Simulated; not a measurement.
# KF: one candidate structure, part 2 of 2

Aim: relax KF from this start, AuCd (B19) type (Pmma, No. 51), and see where it ends.

DFT PBE, scalar-relativistic, plane waves, PAW. Earlier steps stand in the parts before.

## Step 5: Ranking

This closing draws on all 2 parts. Changes of volume or cell count from the first structure of part 1.

Formation energies count from the elements, computed with the same settings in runs not shown here.

Rows marked E are candidates relaxed earlier by the same steps.

| candidate | start | space group at the end | atoms | volume (Å³/atom) | energy above the lowest (meV/atom) | gap on the mesh (eV) | formation energy (eV/atom) |
| --- | --- | --- | --- | --- | --- | --- | --- |
| E1 | structure listed in a database for this formula (Fm-3m, No. 225) | Fm-3m | 2 | 19.91 | 0.0 | 5.96 | -2.713 |
| E2 | structure listed in a database for this formula (Pm-3m, No. 221) | Pm-3m | 2 | 17.31 | 102.9 | 6.27 | -2.610 |
| A | AuCd (B19) type (Pmma, No. 51) | Pm-3m | 2 | 17.29 | 103.0 | 6.28 | -2.610 |

E1 (Fm-3m) is lowest, 103 meV/atom under E2. Other structures, not tried here, may lie lower. Candidate A ended in another space group than at the start: Pmma to Pm-3m. With -2.71 eV/atom the lowest lies under the elements, which doesn't yet make it stable against other compounds of them.

These are semilocal Kohn-Sham gaps, which aren't the measured quantity. Such gaps usually fall short of the measured ones.

Wall time of the runs: PBE single point (4 atoms), 2.8 s; PBE cell relaxation (4 runs, 2 to 4 atoms), 2.3 to 16 s each. They ran on one thread of Arm Neoverse V1. Launch command: `dft run input.yaml --threads 1 --pin off --max-ram 2560MiB --backend cpu --events-out ev --progress --plain --runs-dir out`. This isn't a like-for-like benchmark. The hosts were shared with other jobs. The program was a development build.
